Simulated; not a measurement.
# Ta3Au: which structure is lowest, part 2 of 3

Which of 2 starting structures gives the lowest energy for Ta3Au? Each is relaxed alike.

DFT PBE, scalar-relativistic, plane waves, PAW.

**3. Full relaxation (candidate A)**

Contents of input.yaml:

```yaml
crystal:
  lattice:
    - [5.22, 0.0, 0.0]
    - [0.0, 5.22, 0.0]
    - [0.0, 0.0, 5.22]
  atoms:
    - { symbol: Ta, position: [0.25, 0.0, 0.5] }
    - { symbol: Ta, position: [0.5, 0.75, 0.0] }
    - { symbol: Ta, position: [0.75, 0.0, 0.5] }
    - { symbol: Ta, position: [0.5, 0.25, 0.0] }
    - { symbol: Ta, position: [0.0, 0.5, 0.75] }
    - { symbol: Ta, position: [0.0, 0.5, 0.25] }
    - { symbol: Au, position: [0.0, 0.0, 0.0] }
    - { symbol: Au, position: [0.5, 0.5, 0.5] }
basis:
  ecutwfc: 420
kpoints:
  mp_grid: { grid: [8, 8, 8] }
hamiltonian:
  xc: pbe
scf:
  occupations: { method: gaussian, width: 0.1 }
output:
  forces: true
  stress: true
  eigenvalues: true
relax:
  adjacent_minimum: "off"
  f_tol: 0.01
  max_steps: 80
  cell: { stress_tol: 0.05 }
```

The run is started by

```sh
$ dft run input.yaml --threads 1 --pin off --max-ram 2560MiB --backend cpu --events-out ev --progress --plain --runs-dir out
```

Standard output:

```text
Warning: RAYON_NUM_THREADS=1 ignored (pool sized by the plan → 1); use --threads N
Engine: dft, aarch64-unknown-linux-gnu
Pseudopotentials: kind: paw
Pseudopotential: Ta, paw, valence charge 13, recommended cutoff 420 eV (normal), Ta.paw
Pseudopotential: Au, paw, valence charge 19, recommended cutoff 420 eV (normal), Au.paw
Functional definition: PBE
  parameter kappa = 0.804
  parameter beta = 0.06672455060314922
  exchange = pbe_x(kappa = kappa, mu = beta*pi^2/3)
  correlation = pbe_c(beta = beta)
Crystal: 8 atoms, lattice volume = 142.237 Å³
Basis set: ecut = 420 eV, 2801 PW (Γ), exchange–correlation on 72×72×72 points (8 copies of the dense FFT grid, shifted against one another)
Bands: 70, of which v1, the nominal top of the filled ones, is band 58 counted from 1 (57 counted from 0)
Symmetry: 48 space group operations
Space group: Pm-3n (ITA 223), of the structure as read, at distance tolerance 5.2e-5 Å
k-points: 35 of 512
Non-local potential: Ta, projectors of the file, l = 0: 3, l = 1: 2, l = 2: 2, l = 3: 1
Non-local potential: Au, projectors of the file, l = 0: 3, l = 1: 2, l = 2: 2, l = 3: 1
PAW form: soft (Blöchl's): semilocal exchange-correlation on the pseudo side does not see the compensation charge
PAW one-centre angular grid: Ta, 590 points (default); XC on 64 Gauss nodes
PAW one-centre angular grid: Au, 590 points (default); XC on 64 Gauss nodes
Initial density: superposition of atomic densities (neutral atoms: chi_scale 0, normalization atom), corrected by the library's trained network
Initial wavefunctions: pseudopotential atomic-orbital guess
Functional: x = pbe(κ = 0.804, μ = 0.2195149727645171), c = pbe(β = 0.06672455060314922)
SCF iter   1: F=—  HF=-85892.576430 eV  |F-HF|=—  |Δ(HF+E_count)|=         —  Δρ=5.86e-3  dr2=4.19e-2  ethr=1.77e-3  ⟨swp⟩=4.7  Hψ=8145  notcnv=0  defer=10
preconditioner: auto → Kerker (q_TF=auto, 2.637 Å⁻¹)  [metal: Δε(μ)=0.001 eV  Ē_g=5.893 eV  σ=0.100 eV  W_gap=0.01  n_scr=32 (ndim 8)  ℏωp=22.5 eV  f_vac=0.000  D(μ)=16.47/eV (n_scr^D=250)]
SCF iter   2: F=—  HF=-85892.570154 eV  |F-HF|=—  |Δ(HF+E_count)|=   6.28e-3  Δρ=3.24e-3  dr2=1.29e-2  ethr=3.62e-5  ⟨swp⟩=1.6  Hψ=2914  notcnv=0  defer=10
SCF iter   3: F=—  HF=-85892.567237 eV  |F-HF|=—  |Δ(HF+E_count)|=   2.92e-3  Δρ=4.13e-4  dr2=2.02e-4  ethr=1.11e-5  ⟨swp⟩=2.0  Hψ=2715  notcnv=0  defer=10
SCF iter   4: F=—  HF=-85892.567221 eV  |F-HF|=—  |Δ(HF+E_count)|=   1.56e-5  Δρ=1.05e-4  dr2=1.89e-5  ethr=1.74e-7  ⟨swp⟩=2.5  Hψ=3849  notcnv=0  defer=10
SCF iter   5: F=—  HF=-85892.567349 eV  |F-HF|=—  |Δ(HF+E_count)|=   1.28e-4  Δρ=1.86e-5  dr2=3.46e-7  ethr=1.63e-8  ⟨swp⟩=2.0  Hψ=3215  notcnv=0  defer=10
SCF iter   6: F=-85892.567349 eV  HF=-85892.567349 eV  |F-HF|=1.57e-8  |Δ(HF+E_count)|=   6.81e-8  Δρ=3.79e-6  dr2=2.48e-8  ethr=8.62e-11  ⟨swp⟩=9.3  Hψ=9224  notcnv=0
SCF 1 converged in 6 iterations: F = -85892.567349 eV  dr2 = 2.48e-8
relax step   1: F+E_penalty+E_count = -85892.56734940 eV  Δ(F+E_penalty+E_count) = +0.000e0 eV  max|allowed force component| = 3.124e-17 eV/Å  Δτ_max = 0.0000 Å  P = +2.239 GPa  Ω = 142.237 Å³  (6 SCF iters, dr2 threshold 1.00e-7 eV, accepted)
Crystal: 8 atoms, lattice volume = 149.078 Å³
Basis set: ecut = 420 eV, 2945 PW (Γ), exchange–correlation on 72×72×72 points (8 copies of the dense FFT grid, shifted against one another)
Initial density: handed on by an earlier stage of this run
Initial wavefunctions: those handed on with the density
iter 1 solved again at ethr=4.45e-4 eV; its pass at ethr=3.10e-3 eV (dr2=5.17e-1 eV) is discarded
SCF iter   1: F=—  HF=-85892.573549 eV  |F-HF|=—  |Δ(HF+E_count)|=         —  Δρ=1.21e-2  dr2=5.17e-1  ethr=4.45e-4  ⟨swp⟩=1.1  Hψ=12110  notcnv=0
preconditioner: auto → Kerker (q_TF=auto, 2.617 Å⁻¹)  [metal: Δε(μ)=0.003 eV  Ē_g=5.788 eV  σ=0.100 eV  W_gap=0.02  n_scr=32 (ndim 8)  ℏωp=21.9 eV  f_vac=0.000  D(μ)=15.67/eV (n_scr^D=202)]
SCF iter   2: F=—  HF=-85892.494204 eV  |F-HF|=—  |Δ(HF+E_count)|=   7.93e-2  Δρ=5.81e-3  dr2=1.37e-1  ethr=4.45e-4  ⟨swp⟩=1.4  Hψ=2484  notcnv=0
SCF iter   3: F=—  HF=-85892.463023 eV  |F-HF|=—  |Δ(HF+E_count)|=   3.12e-2  Δρ=1.33e-3  dr2=5.39e-3  ethr=1.18e-4  ⟨swp⟩=2.0  Hψ=3294  notcnv=0
SCF iter   4: F=—  HF=-85892.461608 eV  |F-HF|=—  |Δ(HF+E_count)|=   1.41e-3  Δρ=2.51e-4  dr2=9.07e-5  ethr=4.65e-6  ⟨swp⟩=2.0  Hψ=4460  notcnv=0
SCF iter   5: F=—  HF=-85892.461596 eV  |F-HF|=—  |Δ(HF+E_count)|=   1.25e-5  Δρ=5.33e-5  dr2=5.35e-6  ethr=7.82e-8  ⟨swp⟩=2.0  Hψ=3507  notcnv=0
SCF iter   6: F=-85892.461595 eV  HF=-85892.461595 eV  |F-HF|=9.68e-8  |Δ(HF+E_count)|=   6.11e-7  Δρ=9.00e-6  dr2=1.60e-7  ethr=6.90e-10  ⟨swp⟩=10.1  Hψ=10526  notcnv=0
SCF 2 converged in 6 iterations: F = -85892.461595 eV  dr2 = 1.60e-7
relax step   2: F+E_penalty+E_count = -85892.46159528 eV  Δ(F+E_penalty+E_count) = +1.058e-1 eV  max|allowed force component| = 1.339e-17 eV/Å  Δτ_max = 0.0000 Å  P = -6.703 GPa  Ω = 149.078 Å³  energy of the carried Pulay correction = -2.566e-3 eV  (6 SCF iters, dr2 threshold 8.00e-7 eV, rejected (line search))
Crystal: 8 atoms, lattice volume = 143.890 Å³
iter 1 solved again at ethr=2.70e-4 eV; its pass at ethr=3.10e-3 eV (dr2=3.14e-1 eV) is discarded
SCF iter   1: F=—  HF=-85892.638544 eV  |F-HF|=—  |Δ(HF+E_count)|=         —  Δρ=9.53e-3  dr2=3.02e-1  ethr=2.70e-4  ⟨swp⟩=1.3  Hψ=11351  notcnv=0
preconditioner: auto → Kerker (q_TF=auto, 2.632 Å⁻¹)  [metal: Δε(μ)=0.010 eV  Ē_g=5.709 eV  σ=0.100 eV  W_gap=0.06  n_scr=32 (ndim 8)  ℏωp=22.3 eV  f_vac=0.000  D(μ)=16.34/eV (n_scr^D=250)]
SCF iter   2: F=—  HF=-85892.595724 eV  |F-HF|=—  |Δ(HF+E_count)|=   4.28e-2  Δρ=4.64e-3  dr2=8.22e-2  ethr=2.60e-4  ⟨swp⟩=1.2  Hψ=2462  notcnv=0
SCF iter   3: F=—  HF=-85892.578259 eV  |F-HF|=—  |Δ(HF+E_count)|=   1.75e-2  Δρ=1.03e-3  dr2=3.33e-3  ethr=7.09e-5  ⟨swp⟩=2.0  Hψ=3255  notcnv=0
SCF iter   4: F=—  HF=-85892.577383 eV  |F-HF|=—  |Δ(HF+E_count)|=   8.75e-4  Δρ=1.74e-4  dr2=3.89e-5  ethr=2.87e-6  ⟨swp⟩=2.0  Hψ=3645  notcnv=0  defer=2
SCF iter   5: F=—  HF=-85892.577487 eV  |F-HF|=—  |Δ(HF+E_count)|=   1.03e-4  Δρ=3.50e-5  dr2=2.14e-6  ethr=3.35e-8  ⟨swp⟩=2.0  Hψ=4371  notcnv=0  defer=2
SCF iter   6: F=—  HF=-85892.577485 eV  |F-HF|=—  |Δ(HF+E_count)|=   1.32e-6  Δρ=4.93e-6  dr2=2.83e-8  ethr=1.84e-9  ⟨swp⟩=2.0  Hψ=3242  notcnv=0  defer=2
SCF iter   7: F=—  HF=-85892.577485 eV  |F-HF|=—  |Δ(HF+E_count)|=   2.65e-9  Δρ=1.00e-6  dr2=1.75e-9  ethr=2.44e-11  ⟨swp⟩=2.0  Hψ=4150  notcnv=0  defer=2
SCF iter   8: F=-85892.577485 eV  HF=-85892.577485 eV  |F-HF|=1.46e-11  |Δ(HF+E_count)|=  1.60e-10  Δρ=1.50e-7  dr2=2.16e-11  ethr=1.00e-12  ⟨swp⟩=8.2  Hψ=10717  notcnv=0
SCF 3 converged in 8 iterations: F = -85892.577485 eV  dr2 = 2.16e-11
relax step   3: F+E_penalty+E_count = -85892.57748531 eV  Δ(F+E_penalty+E_count) = -1.014e-2 eV  max|allowed force component| = 1.791e-17 eV/Å  Δτ_max = 0.0000 Å  P = -0.130 GPa  Ω = 143.890 Å³  energy of the carried Pulay correction = -6.316e-4 eV  (8 SCF iters, accepted)
Crystal: 8 atoms, lattice volume = 143.799 Å³
iter 1 solved again at ethr=7.59e-8 eV; its pass at ethr=3.10e-3 eV (dr2=8.80e-5 eV) is discarded
SCF iter   1: F=—  HF=-85892.577469 eV  |F-HF|=—  |Δ(HF+E_count)|=         —  Δρ=1.70e-4  dr2=9.63e-5  ethr=7.59e-8  ⟨swp⟩=2.3  Hψ=10359  notcnv=0
preconditioner: auto → Kerker (q_TF=auto, 2.632 Å⁻¹)  [metal: Δε(μ)=0.011 eV  Ē_g=5.826 eV  σ=0.100 eV  W_gap=0.06  n_scr=32 (ndim 8)  ℏωp=22.3 eV  f_vac=0.000  D(μ)=16.29/eV (n_scr^D=250)]
SCF iter   2: F=—  HF=-85892.577571 eV  |F-HF|=—  |Δ(HF+E_count)|=   1.01e-4  Δρ=8.15e-5  dr2=2.54e-5  ethr=7.59e-8  ⟨swp⟩=1.5  Hψ=2487  notcnv=0
SCF iter   3: F=—  HF=-85892.577558 eV  |F-HF|=—  |Δ(HF+E_count)|=   1.26e-5  Δρ=1.90e-5  dr2=1.19e-6  ethr=2.19e-8  ⟨swp⟩=2.0  Hψ=3254  notcnv=0
iter 4 did not close the SCF: its close was put off for the readings that it lacked (scf_convergence_deferred on its scf_iter line)
SCF iter   4: F=-85892.577558 eV  HF=-85892.577558 eV  |F-HF|=6.27e-9  |Δ(HF+E_count)|=   3.16e-7  Δρ=3.77e-6  dr2=1.65e-8  ethr=1.03e-9  ⟨swp⟩=2.0  Hψ=3357  notcnv=0
iter 5 did not close the SCF: its close was put off for the readings that it lacked (scf_convergence_deferred on its scf_iter line)
SCF iter   5: F=-85892.577558 eV  HF=-85892.577558 eV  |F-HF|=1.03e-9  |Δ(HF+E_count)|=   2.69e-9  Δρ=8.27e-7  dr2=1.48e-9  ethr=1.42e-11  ⟨swp⟩=2.0  Hψ=4444  notcnv=0
SCF iter   6: F=-85892.577558 eV  HF=-85892.577558 eV  |F-HF|=2.91e-11  |Δ(HF+E_count)|=  1.75e-10  Δρ=1.06e-7  dr2=1.69e-11  ethr=1.27e-12  ⟨swp⟩=1.3  Hψ=5945  notcnv=0
SCF 4 converged in 6 iterations: F = -85892.577558 eV  dr2 = 1.69e-11
relax step   4: F+E_penalty+E_count = -85892.57755764 eV  Δ(F+E_penalty+E_count) = -7.233e-5 eV  max|allowed force component| = 2.031e-17 eV/Å  Δτ_max = 0.0000 Å  P = -0.002 GPa  Ω = 143.799 Å³  energy of the carried Pulay correction = -5.968e-4 eV  (6 SCF iters, dr2 threshold 4.19e-8 eV, accepted)
Initial wavefunctions: pseudopotential atomic-orbital guess (no wavefunctions were taken with the density)
iter 1 solved again at ethr=3.79e-8 eV; its pass at ethr=3.10e-3 eV (dr2=4.40e-5 eV) is discarded
SCF iter   1: F=—  HF=-85892.578070 eV  |F-HF|=—  |Δ(HF+E_count)|=         —  Δρ=6.80e-5  dr2=2.37e-7  ethr=3.79e-8  ⟨swp⟩=4.0  Hψ=14880  notcnv=0
preconditioner: auto → Kerker (q_TF=auto, 2.632 Å⁻¹)  [metal: Δε(μ)=0.010 eV  Ē_g=5.828 eV  σ=0.100 eV  W_gap=0.06  n_scr=32 (ndim 8)  ℏωp=22.3 eV  f_vac=0.000  D(μ)=16.29/eV (n_scr^D=250)]
SCF iter   2: F=—  HF=-85892.578192 eV  |F-HF|=—  |Δ(HF+E_count)|=   1.22e-4  Δρ=3.47e-5  dr2=6.27e-8  ethr=2.04e-10  ⟨swp⟩=2.0  Hψ=4461  notcnv=0
SCF iter   3: F=—  HF=-85892.578195 eV  |F-HF|=—  |Δ(HF+E_count)|=   3.11e-6  Δρ=2.49e-6  dr2=9.50e-10  ethr=5.40e-11  ⟨swp⟩=2.0  Hψ=4491  notcnv=0
SCF iter   4: F=—  HF=-85892.578195 eV  |F-HF|=—  |Δ(HF+E_count)|=   1.28e-8  Δρ=3.80e-7  dr2=1.02e-10  ethr=1.00e-12  ⟨swp⟩=2.4  Hψ=4100  notcnv=0
iter 5 did not close the SCF: its close was put off for the readings that it lacked (scf_convergence_deferred on its scf_iter line)
SCF iter   5: F=-85892.578195 eV  HF=-85892.578195 eV  |F-HF|=0.00e0  |Δ(HF+E_count)|=  5.82e-11  Δρ=5.21e-8  dr2=2.89e-12  ethr=1.00e-12  ⟨swp⟩=1.0  Hψ=2450  notcnv=0
iter 6 did not close the SCF: its close was put off for the readings that it lacked (scf_convergence_deferred on its scf_iter line)
SCF iter   6: F=-85892.578195 eV  HF=-85892.578195 eV  |F-HF|=2.91e-11  |Δ(HF+E_count)|=  1.46e-11  Δρ=1.89e-8  dr2=6.44e-13  ethr=1.00e-12  ⟨swp⟩=1.0  Hψ=2450  notcnv=0
iter 7 did not close the SCF: its close was put off for the readings that it lacked (scf_convergence_deferred on its scf_iter line)
SCF iter   7: F=-85892.578195 eV  HF=-85892.578195 eV  |F-HF|=4.37e-11  |Δ(HF+E_count)|=  2.91e-11  Δρ=4.84e-9  dr2=3.76e-14  ethr=1.00e-12  ⟨swp⟩=1.0  Hψ=2450  notcnv=0
iter 8 did not close the SCF: its close was put off for the readings that it lacked (scf_convergence_deferred on its scf_iter line)
SCF iter   8: F=-85892.578195 eV  HF=-85892.578195 eV  |F-HF|=5.82e-11  |Δ(HF+E_count)|=  1.46e-11  Δρ=1.53e-9  dr2=4.40e-15  ethr=1.00e-12  ⟨swp⟩=1.0  Hψ=2450  notcnv=0
SCF iter   9: F=-85892.578195 eV  HF=-85892.578195 eV  |F-HF|=2.91e-11  |Δ(HF+E_count)|=  5.82e-11  Δρ=3.22e-10  dr2=1.77e-16  ethr=1.00e-12  ⟨swp⟩=1.1  Hψ=5057  notcnv=0
SCF 5 converged in 9 iterations: F = -85892.578195 eV  dr2 = 1.77e-16
relax step   5: F+E_penalty+E_count = -85892.57819543 eV  Δ(F+E_penalty+E_count) = -6.378e-4 eV  max|allowed force component| = 2.842e-17 eV/Å  Δτ_max = 0.0000 Å  P = +0.001 GPa  Ω = 143.799 Å³  stress off target by 9.80e-4 GPa  SCF on the basis re-selected at this cell (its energy is not comparable with the rows above)  (9 SCF iters)
basis re-selected at this cell: Δ(F+E_penalty+E_count) = -6.378e-4 eV, ΔP = +0.003 GPa vs the last step (what re-selecting the basis moved, of the pressure what is left beyond the Pulay correction that the steps carried, after the strain that the cell walked since its last selection, with what the two solves' SCF thresholds leave and, on support functions, any second-order correction that the steps lacked; it is no measure of the basis error at this ecutwfc). This SCF's stress stands 9.80e-4 GPa from its target on what of the cell is left free (relax.cell.stress_tol is 5.00e-2 GPa) and its largest allowed force component is 2.84e-17 eV/Å (relax.f_tol is 1.00e-2 eV/Å): within both
SCF converged after 9 iterations
Free energy (F): -85892.578195 eV
Harris-Foulkes:  -85892.578195 eV  (|F-HF|=2.91e-11)
Internal energy: -85892.496761 eV  (E = F + TS)
E sigma→0 (E₀):  -85892.537478 eV
Entropy (-TS):   -0.081434 eV (-10.179 meV/atom)
Fermi energy:    19.491984 eV
--- Per-component energies (eV) ---
  E_band       = -1109.484365
  E_kinetic    = 3397.685764
  E_local      = -7278.143259  (includes V_loc(G=0)·N_el)
  E_nonlocal   = 225.246822
  E_hartree    = 2856.923537
  E_xc         = -1768.633072
  E_vxc        = -1777.439473  (∫ρ·V_xc dr)
  E_paw        = -69786.124652  (= ΣΔE_a)
  E_vpaw       = -1390.685044  (= ΣTr[D̂ρ^β])
  E_aug_tail   = 0.003752  (compensation charges beyond the density's cutoff)
  E_ewald      = -13539.455653
  E_smearing   = -0.081434  (= −TS)
  E_closure    = -0.000000  (closes the sum)
  Σ components = -85892.578195   (vs F -85892.578195, Δ=0.00e0)
--- Forces (eV/Å), atoms counted from 1 ---
  atom   1  Ta     0.00000000     0.00000000    -0.00000000
  atom   2  Ta    -0.00000000    -0.00000000    -0.00000000
  atom   3  Ta    -0.00000000    -0.00000000     0.00000000
  atom   4  Ta     0.00000000     0.00000000     0.00000000
  atom   5  Ta     0.00000000     0.00000000     0.00000000
  atom   6  Ta    -0.00000000    -0.00000000    -0.00000000
  atom   7  Au    -0.00000000    -0.00000000     0.00000000
  atom   8  Au     0.00000000     0.00000000    -0.00000000
  max |Σ_I F_I| component: 1.46e-17 eV/Å
--- Stress (GPa, compression-positive) ---
        0.000980      -0.000000      -0.000000
       -0.000000       0.000980      -0.000000
       -0.000000      -0.000000       0.000980
  P = ⅓ Tr σ = 0.0010 GPa (0.010 kbar)
--- Band table (eV; the first three rows and the last of 35) ---
  k-point 0: bands = ["-87.3024", "-87.3024", "-48.3659", "-48.3327", "-48.3327", "-48.2017", "-48.2017", "-48.2017", "-38.6759", "-38.6759", "-38.6759", "-38.6757", "-38.6757", "-38.6757", "-15.6557", "-15.6557", "-15.5179", "-15.0810", "-15.0810", "-15.0810", "-14.7612", "-14.7612", "-14.7612", "-14.7471", "-14.7471", "-14.7471", "-14.6623", "-14.6623", "-14.6623", "-13.9438", "-13.9438", "-13.9438", "10.4189", "13.1275", "13.1275", "13.8267", "13.8299", "13.8299", "13.8299", "13.9941", "13.9941", "14.3380", "14.3380", "14.3380", "16.0223", "16.0223", "16.0223", "16.8173", "17.0016", "17.0016", "17.0724", "17.0724", "17.0724", "17.5359", "17.5359", "17.5359", "17.8140", "19.4784", "19.4784", "19.7551", "19.7551", "19.7551", "22.2773", "22.2773", "22.2773", "23.4599", "23.4599", "24.0557", "24.1925", "24.1925"]
  k-point 1: bands = ["-87.3024", "-87.3024", "-48.3634", "-48.3337", "-48.3290", "-48.2071", "-48.2017", "-48.2017", "-38.6759", "-38.6759", "-38.6758", "-38.6757", "-38.6757", "-38.6757", "-15.6535", "-15.6257", "-15.4963", "-15.0792", "-15.0792", "-15.0663", "-14.7833", "-14.7833", "-14.7593", "-14.7574", "-14.7220", "-14.7220", "-14.6668", "-14.6668", "-14.6661", "-14.0139", "-13.9440", "-13.9440", "10.5462", "13.1027", "13.2036", "13.7211", "13.7954", "13.7954", "13.8405", "13.9508", "13.9849", "14.2875", "14.2875", "14.3037", "16.1170", "16.1170", "16.1768", "16.4608", "16.8701", "17.0639", "17.1166", "17.1166", "17.3928", "17.5400", "17.5853", "17.5853", "17.9221", "19.4797", "19.5704", "19.7293", "19.7766", "19.7766", "22.2758", "22.2758", "22.3699", "23.2381", "23.2799", "24.0374", "24.0374", "24.2036"]
  k-point 2: bands = ["-87.3024", "-87.3024", "-48.3577", "-48.3363", "-48.3171", "-48.2224", "-48.2017", "-48.2017", "-38.6759", "-38.6759", "-38.6758", "-38.6758", "-38.6757", "-38.6755", "-15.6471", "-15.6024", "-15.3684", "-15.0752", "-15.0752", "-15.0263", "-14.8029", "-14.8029", "-14.7940", "-14.7468", "-14.6966", "-14.6966", "-14.6769", "-14.6761", "-14.6761", "-14.2097", "-13.9443", "-13.9443", "10.9126", "13.0381", "13.3907", "13.4438", "13.7030", "13.7030", "13.8258", "13.8733", "13.9781", "14.2002", "14.2002", "14.2168", "15.9730", "16.0393", "16.3461", "16.3461", "17.0991", "17.0991", "17.1530", "17.3476", "17.5504", "17.7756", "17.8628", "17.8628", "18.2175", "19.4575", "19.6312", "19.7192", "19.7384", "19.7384", "22.2908", "22.2908", "22.4489", "22.8626", "22.9584", "23.5904", "23.7118", "23.7118"]
  k-point 34: bands = ["-87.3024", "-87.3024", "-48.2731", "-48.2731", "-48.2731", "-48.2731", "-48.2731", "-48.2731", "-38.6755", "-38.6755", "-38.6755", "-38.6755", "-38.6755", "-38.6755", "-15.0158", "-15.0158", "-14.9149", "-14.9149", "-14.9149", "-14.9149", "-14.9149", "-14.9149", "-14.7181", "-14.7181", "-14.7181", "-14.7181", "-14.7165", "-14.7165", "-14.7165", "-14.7165", "-14.7165", "-14.7165", "13.4163", "13.4163", "13.4163", "13.4163", "13.4163", "13.4163", "13.7828", "13.7828", "13.7828", "13.7828", "13.9778", "13.9778", "16.5002", "16.5002", "16.5002", "16.5002", "16.5002", "16.5002", "18.2256", "18.2256", "18.2256", "18.2256", "18.2256", "18.2256", "20.2244", "20.2244", "20.2244", "20.2244", "20.2244", "20.2244", "20.9724", "20.9724", "20.9724", "20.9724", "22.5990", "22.5990", "22.5990", "22.5990"]
--- Relaxed structure (4 steps of the walk, 3 accepted, 1 SCFs on fresh bases) ---
  F+E_penalty+E_count = -85892.57819543 eV   max|allowed force component| = 2.842e-17 eV/Å   (the final SCF, on the basis selected at the relaxed cell)
  cell:  # Å, volume = 143.7989 Å³
    - [5.239041554394967, -1.2839532962581572e-34, 1.2839532962581572e-34]
    - [-6.419766481290786e-35, 5.239041554394967, 0.0]
    - [1.2839532962581572e-34, 0.0, 5.239041554394967]
  atoms:
    - { symbol: Ta, position: [0.25, -9.632147835090419e-36, 0.5] }
    - { symbol: Ta, position: [0.5, 0.7500000000000001, 8.016781396412547e-37] }
    - { symbol: Ta, position: [0.7500000000000001, 1.448425223082175e-35, 0.5] }
    - { symbol: Ta, position: [0.5, 0.25, -7.356222629666936e-37] }
    - { symbol: Ta, position: [-3.194702399169636e-36, 0.5, 0.7500000000000001] }
    - { symbol: Ta, position: [-3.194702399169639e-36, 0.5, 0.25] }
    - { symbol: Au, position: [8.71937572104195e-36, 1.5132800838171975e-36, 6.095155893152604e-37] }
    - { symbol: Au, position: [0.5, 0.5, 0.5] }
```

It took 1.9 min on 1 thread of Arm Neoverse V1, shared host; peak memory 0.56 GiB.

The steps of the relaxation:

| step | E - E(step 1) (eV/cell) | largest force component (eV/Å) | pressure (GPa) | volume (Å³) |
| --- | --- | --- | --- | --- |
| 1 | 0.0000 | 0.0000 | 2.24 | 142.24 |
| 2 | 0.1058 | 0.0000 | -6.70 | 149.08 |
| 3 | -0.0101 | 0.0000 | -0.13 | 143.89 |
| 4 | -0.0102 | 0.0000 | 0.00 | 143.80 |
| 5 | -0.0108 | 0.0000 | 0.00 | 143.80 |

Step 1 is the start. Step 5 repeats the geometry before it on a plane-wave basis chosen anew for that cell, so its energy need not be comparable with the rows above. Step 2 was tried and not accepted.

|  | before | after | change |
| --- | --- | --- | --- |
| a (Å) | 5.220 | 5.239 | +0.4 % |
| b (Å) | 5.220 | 5.239 | +0.4 % |
| c (Å) | 5.220 | 5.239 | +0.4 % |
| volume (Å³/atom) | 17.78 | 17.97 | +1.1 % |
| shortest distance (Å) | 2.610 | 2.620 | +0.4 % |
| space group (0.01 Å) | Pm-3n | Pm-3n | same |

The run keeps the 48 symmetry operations of the start, so it could not have lowered the symmetry.

**4. Candidate B: Cu3Au (L1_2) type (Pm-3m, No. 221)**

Symmetry: Pm-3m, No. 221, cubic system. The conventional cell has a = 4.129 Å, b = 4.129 Å, c = 4.129 Å, α = 90.00°, β = 90.00°, γ = 90.00°. Ta (site symmetry 4/mmm) has 8 Ta at 2.92 Å and 4 Au at 2.92 Å as nearest neighbours. Around Au (site symmetry m-3m) lie 12 Ta at 2.92 Å.

```cif
data_structure
_symmetry_space_group_name_H-M 'Pm-3m'
_symmetry_Int_Tables_number 221
_cell_length_a 4.1287
_cell_length_b 4.1287
_cell_length_c 4.1287
_cell_angle_alpha 90.000
_cell_angle_beta 90.000
_cell_angle_gamma 90.000
_cell_volume 70.38
loop_
_atom_site_label
_atom_site_type_symbol
_atom_site_symmetry_multiplicity
_atom_site_Wyckoff_symbol
_atom_site_fract_x
_atom_site_fract_y
_atom_site_fract_z
_atom_site_occupancy
Ta1 Ta 3 c 0.00000 0.50000 0.50000 1
Au1 Au 1 a 0.00000 0.00000 0.00000 1
```

[end of part 2 of 3]
